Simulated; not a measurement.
# C₂H₇AlOSi: single points with varied inputs, part 2 of 2

Gaussian basis; the settings change from run to run. The steps go on from the part before.

## Step 7: r2SCAN0/def2-SVPD

Set apart from the defaults: D3(BJ) with three-body dispersion, the search for lower states set to full.

Input file in.yaml:

```yaml
crystal:
  periodic: [false, false, false]
  atoms:
    - {symbol: C, position_ang: [-1.507614, 0.729251, 1.786981]}
    - {symbol: Al, position_ang: [-0.335914, 0.047684, 0.404237]}
    - {symbol: C, position_ang: [0.922272, 0.624543, -1.004307]}
    - {symbol: Si, position_ang: [1.029379, -1.237050, -1.248851]}
    - {symbol: O, position_ang: [-0.050082, -1.607880, -0.031460]}
    - {symbol: H, position_ang: [-2.326545, 1.311723, 1.353418]}
    - {symbol: H, position_ang: [-1.944518, -0.082287, 2.373953]}
    - {symbol: H, position_ang: [-0.970759, 1.394772, 2.469473]}
    - {symbol: H, position_ang: [0.505414, 1.191348, -1.839489]}
    - {symbol: H, position_ang: [1.841138, 1.116033, -0.677734]}
    - {symbol: H, position_ang: [0.543046, -1.719629, -2.570548]}
    - {symbol: H, position_ang: [2.371182, -1.823908, -0.981771]}
basis:
  gaussian: {orbitals: def2-SVPD}
hamiltonian: {xc: {name: r2SCAN0}, dispersion: d3bjatm}
scf: {lower_state_search: full}
output: {forces: true}
```

Launch:

```
dft run in.yaml --threads 4 --pin off --events-out ev --progress --plain --max-ram 10444MiB
```

Output (excerpt; [...] marks lines left out):

```text
Functional definition: r2SCAN0
  name "r2SCAN0"
  cite "Bursch, Neugebauer, Ehlert & Grimme, J. Chem. Phys. 156, 134105 (2022) doi:10.1063/5.0086040"
  cite "Furness, Kaplan, Ning, Perdew & Sun, J. Phys. Chem. Lett. 11, 8208 (2020) doi:10.1021/acs.jpclett.0c02405"
  cite "Furness, Kaplan, Ning, Perdew & Sun, J. Phys. Chem. Lett. 11, 9248 (2020) doi:10.1021/acs.jpclett.0c03077"
  parent r2scan
[...]
1461 factors; their error is unknown
[...]
mean field -18700.33472308 eV, -687.2246255311 hartree, gradient 1.2e-5 eV, S^2 0.000000; 0 other end points of the search recorded, 0 dependent functions left out
[...]
reference -18700.33473720 eV, -687.2246260501 hartree; 27, 27 occupied and 140, 140 virtual orbitals, 1461 factors
Total energy: -18700.41927214 eV, -687.2277326516 hartree
Atom 0 at    -1.507614     0.729251     1.786981 Å, force     0.144595    -0.081152    -0.169433 eV/Å
[...]
Atom 2 at     0.922272     0.624543    -1.004307 Å, force    -0.135537    -0.119201     0.146930 eV/Å
Atom 3 at     1.029379    -1.237050    -1.248851 Å, force     0.510232    -0.086536    -0.594867 eV/Å
Atom 4 at    -0.050082    -1.607880    -0.031460 Å, force    -0.308154    -0.320077     0.334576 eV/Å
Atom 5 at    -2.326545     1.311723     1.353418 Å, force    -0.087652     0.066031    -0.012206 eV/Å
Atom 6 at    -1.944518    -0.082287     2.373953 Å, force    -0.057548    -0.065379     0.072048 eV/Å
Atom 7 at    -0.970759     1.394772     2.469473 Å, force     0.025132     0.074345     0.079868 eV/Å
Atom 8 at     0.505414     1.191348    -1.839489 Å, force    -0.035093     0.083083    -0.119111 eV/Å
Atom 9 at     1.841138     1.116033    -0.677734 Å, force     0.128162     0.073688     0.022702 eV/Å
Atom 10 at     0.543046    -1.719629    -2.570548 Å, force    -0.008017     0.009288     0.006904 eV/Å
Atom 11 at     2.371182    -1.823908    -0.981771 Å, force    -0.004850     0.009273     0.010275 eV/Å
Dipole moment:    -0.116101     0.469007     0.163880 e Å
```

Run time: 3.9 s. Hardware: 4 threads of Intel Xeon 6975P-C, shared host; peak memory 0.57 GiB.

Largest force 0.788 eV/Å, dipole 2.45 D.

## Step 8: RPA/def2-TZVPD

Options: charge +1, multiplicity 2, a point charge of -1.00 e beside it, correlated electrons set to all, high accuracy.

in.yaml: that of step 7 with these lines changed.

```diff
@@ -16,5 +16,7 @@
 basis:
-  gaussian: {orbitals: def2-SVPD}
-hamiltonian: {xc: {name: r2SCAN0}, dispersion: d3bjatm}
-scf: {lower_state_search: full}
-output: {forces: true}
+  gaussian: {orbitals: def2-TZVPD, point_charges: [{charge: -1.00, position_ang: [5.086, 0.216, 0.672]}]}
+total_charge: 1
+magnetization: {spin_polarized: true, initial_magnetization: 1}
+hamiltonian: {xc: {name: HF}}
+correlation: {method: rpa, electrons: all}
+accuracy: high
```

Same command.

Output:

```text
Functional definition: HF
  name "HF"
  cite "Fock, Z. Phys. 61, 126 (1930) doi:10.1007/BF01340294"
  parent pbe
  exchange = exact_x
  correlation = 0
4406 factors; integrals over basis functions are off by at most 4.2e-9 eV
mean field evaluation 1: about -18641.3023 eV, gradient 5.0e1 eV
mean field evaluation 2: about -18641.3128 eV, gradient 5.0e1 eV
mean field evaluation 4: about -18652.0271 eV, gradient 6.8e0 eV
mean field evaluation 8: about -18653.4678 eV, gradient 1.9e0 eV
mean field evaluation 16: about -18653.6853 eV, gradient 5.2e-6 eV
mean field evaluation 32: about -18652.7128 eV, gradient 2.6e0 eV
mean field -18653.68527432 eV, -685.5102899093 hartree, gradient 6.5e-8 eV, S^2 0.766843; 3 other end points of the search recorded, 0 dependent functions left out
reference -18653.68527432 eV, -685.5102899093 hartree; 27, 26 occupied and 236, 237 virtual orbitals, 4406 factors
Total energy: -18687.55937825 eV, -686.7551402679 hartree
```

Run time: 53 s. Hardware: 4 threads of Intel Xeon 6975P-C, shared host; peak memory 2.9 GiB.

⟨S²⟩ 0.767.

## Step 9: SPW92/aug-pcseg-2

Options: charge -1, multiplicity 2, restricted open-shell orbitals, atoms shaken by 0.08 Å, relativity set to none, the search for lower states set to off.

Input file in.yaml:

```yaml
crystal:
  periodic: [false, false, false]
  atoms:
    - {symbol: C, position_ang: [-1.503529, 0.761472, 1.783411]}
    - {symbol: Al, position_ang: [-0.455515, -0.036207, 0.511230]}
    - {symbol: C, position_ang: [0.897944, 0.717944, -0.947111]}
    - {symbol: Si, position_ang: [0.900336, -1.433330, -1.188219]}
    - {symbol: O, position_ang: [-0.053757, -1.474502, -0.087315]}
    - {symbol: H, position_ang: [-2.409712, 1.395427, 1.329762]}
    - {symbol: H, position_ang: [-1.985751, 0.024796, 2.293967]}
    - {symbol: H, position_ang: [-0.986703, 1.333788, 2.605444]}
    - {symbol: H, position_ang: [0.620581, 1.178656, -1.872036]}
    - {symbol: H, position_ang: [1.941377, 1.083633, -0.732467]}
    - {symbol: H, position_ang: [0.438890, -1.872963, -2.595434]}
    - {symbol: H, position_ang: [2.184265, -1.827239, -1.095994]}
basis:
  gaussian: {orbitals: aug-pcseg-2}
total_charge: -1
magnetization: {spin_polarized: false, initial_magnetization: 1}
hamiltonian: {xc: {name: SPW92}, pseudopotentials: {relativity: none}}
scf: {lower_state_search: off}
output: {forces: true}
```

Launched as before.

Output (excerpt; [...] marks lines left out):

```text
Functional definition: SPW92
  name "SPW92"
  cite "Dirac, Proc. Camb. Phil. Soc. 26, 376 (1930) doi:10.1017/S0305004100016108"
  cite "Slater, Phys. Rev. 81, 385 (1951) doi:10.1103/PhysRev.81.385"
  cite "Perdew & Wang, Phys. Rev. B 45, 13244 (1992) doi:10.1103/PhysRevB.45.13244"
[...]
1676 factors; their error is unknown
[...]
mean field -18616.84596666 eV, -684.1564703232 hartree, gradient 2.1e-6 eV, S^2 0.750000; 0 other end points of the search recorded, 0 dependent functions left out
[...]
reference -18616.84603925 eV, -684.1564729911 hartree; 28, 27 occupied and 371, 372 virtual orbitals, 1676 factors
Total energy: -18616.84603925 eV, -684.1564729911 hartree
Atom 0 at    -1.503529     0.761472     1.783411 Å, force    -1.013023     3.683367    -0.415953 eV/Å
Atom 1 at    -0.455515    -0.036207     0.511230 Å, force     1.548193     4.035621    -1.147210 eV/Å
[...]
Atom 4 at    -0.053757    -1.474502    -0.087315 Å, force    -5.581163    -5.446846     6.030152 eV/Å
Atom 5 at    -2.409712     1.395427     1.329762 Å, force     1.706752    -0.820605     0.651584 eV/Å
Atom 6 at    -1.985751     0.024796     2.293967 Å, force    -1.757354    -2.593313     1.772912 eV/Å
Atom 7 at    -0.986703     1.333788     2.605444 Å, force    -0.110960    -0.002923    -0.718681 eV/Å
Atom 8 at     0.620581     1.178656    -1.872036 Å, force    -0.656883     0.682504    -0.866341 eV/Å
Atom 9 at     1.941377     1.083633    -0.732467 Å, force    -0.633594    -0.175298     0.227937 eV/Å
Atom 10 at     0.438890    -1.872963    -2.595434 Å, force    -0.034995    -0.042506     0.624641 eV/Å
Atom 11 at     2.184265    -1.827239    -1.095994 Å, force     3.249305    -1.548042     0.624919 eV/Å
Dipole moment:     1.188049    -0.427678    -1.406768 e Å
Checks for a lower state left out: stability, starts, cluster_reference, orbital_swaps, neighbouring_geometries, increment
```

Run time: 7 s. Hardware: 4 threads of Intel Xeon 6975P-C, shared host; peak memory 0.87 GiB.

Largest force 9.858 eV/Å.

## Step 10: PBE0-DH/cc-pVTZ-DK

Set apart from the defaults: coordinates scaled by 1.25.

Input file in.yaml:

```yaml
crystal:
  periodic: [false, false, false]
  atoms:
    - {symbol: C, position_ang: [-1.884517, 0.911564, 2.233727]}
    - {symbol: Al, position_ang: [-0.419893, 0.059605, 0.505296]}
    - {symbol: C, position_ang: [1.152841, 0.780679, -1.255384]}
    - {symbol: Si, position_ang: [1.286724, -1.546313, -1.561063]}
    - {symbol: O, position_ang: [-0.062603, -2.009850, -0.039326]}
    - {symbol: H, position_ang: [-2.908181, 1.639653, 1.691772]}
    - {symbol: H, position_ang: [-2.430647, -0.102858, 2.967442]}
    - {symbol: H, position_ang: [-1.213448, 1.743465, 3.086841]}
    - {symbol: H, position_ang: [0.631768, 1.489185, -2.299361]}
    - {symbol: H, position_ang: [2.301423, 1.395041, -0.847168]}
    - {symbol: H, position_ang: [0.678808, -2.149537, -3.213184]}
    - {symbol: H, position_ang: [2.963977, -2.279886, -1.227214]}
basis:
  gaussian: {orbitals: cc-pVTZ-DK}
hamiltonian: {xc: {name: PBE0-DH}}
output: {forces: true}
```

Launched as before.

Output (excerpt; [...] marks lines left out):

```text
Functional definition: PBE0-DH
  name "PBE0-DH"
  cite "Brémond & Adamo, J. Chem. Phys. 135, 024106 (2011) doi:10.1063/1.3604569"
  cite "Perdew, Burke & Ernzerhof, Phys. Rev. Lett. 77, 3865 (1996) doi:10.1103/PhysRevLett.77.3865"
[...]
1477 factors; integrals over basis functions are off by at most 8.8e-4 eV
[...]
mean field -18717.45819618 eV, -687.8539015607 hartree, gradient 6.7e-6 eV, S^2 0.000000; 0 other end points of the search recorded, 0 dependent functions left out
13 core orbitals not correlated: weight in the atoms' cores, before any rotation towards them, 1.000 or more for the frozen orbitals, at most 0.000 for the correlated occupied ones
reference -18717.45822562 eV, -687.8539026428 hartree; 14, 14 occupied and 229, 229 virtual orbitals, 1477 factors
second order -29.87480959 eV of doubles, -0.00000000 eV of singles
[...]
Atom 2 at     1.152841     0.780679    -1.255384 Å, force     0.478471     0.563915    -0.515572 eV/Å
Atom 3 at     1.286724    -1.546313    -1.561063 Å, force    -1.311965     0.231976     1.521503 eV/Å
Atom 4 at    -0.062603    -2.009850    -0.039326 Å, force     2.280966     4.508122    -2.330961 eV/Å
Atom 5 at    -2.908181     1.639653     1.691772 Å, force     3.518178    -2.514256     1.810328 eV/Å
Atom 6 at    -2.430647    -0.102858     2.967442 Å, force     1.902521     3.481246    -2.548725 eV/Å
Atom 7 at    -1.213448     1.743465     3.086841 Å, force    -2.254073    -2.874723    -2.946477 eV/Å
Atom 8 at     0.631768     1.489185    -2.299361 Å, force     1.750426    -2.492485     3.509331 eV/Å
Atom 9 at     2.301423     1.395041    -0.847168 Å, force    -3.867918    -2.176257    -1.377291 eV/Å
Atom 10 at     0.678808    -2.149537    -3.213184 Å, force     0.999265     1.022466     2.904167 eV/Å
Atom 11 at     2.963977    -2.279886    -1.227214 Å, force    -2.941308     1.247384    -0.520106 eV/Å
Dipole moment:    -0.046155     0.558309     0.090132 e Å
```

It took 13 s on 4 threads of Intel Xeon 6975P-C, shared host; peak memory 0.82 GiB.

Largest force 5.564 eV/Å, dipole 2.73 D.

## Step 11: All runs side by side

```csv
level,charge,multiplicity,geometry,functions,energy (eV),time
r2SCAN/aug-cc-pVTZ,0,1,shaken,399,-18706.839,6 s
B3LYP5/STO-3G,-1,2,relaxed,40,-18474.311,0.7 s
B3LYP5/def2-SVP,0,3,relaxed,113,-18694.724,4.9 s
CAM-B3LYP/def2-TZVP,-1,2,relaxed,209,-18711.905,21 s
PBEsol/6-31G,1,2,shaken,67,-18641.375,2 s
r2SCAN0/def2-SVPD,0,1,relaxed,167,-18700.419,3.9 s
RPA/def2-TZVPD,1,2,"relaxed, point charge",263,-18687.559,53 s
SPW92/aug-pcseg-2,-1,2,shaken,399,-18616.846,7 s
PBE0-DH/cc-pVTZ-DK,0,1,scaled,256,-18721.193,13 s
```

## Step 12: What came out

This closing draws on all 2 parts.

| quantity | value |
| --- | --- |
| runs | 9 |
| quickest | B3LYP5/STO-3G, 0.7 s |
| slowest | RPA/def2-TZVPD, 53 s |

The runs differ in state or geometry as well as level, so their energies can't be set against each other. RPA/def2-TZVPD took 76 times as long as B3LYP5/STO-3G. The jobs differ in tasks and options as well as level. At the PBE0-D4/def2-TZVP geometry and in the same state, runs without warnings or point charges leave forces up to 0.79 eV/Å (r2SCAN0/def2-SVPD), against 17.9 eV/Å where the atoms were moved.
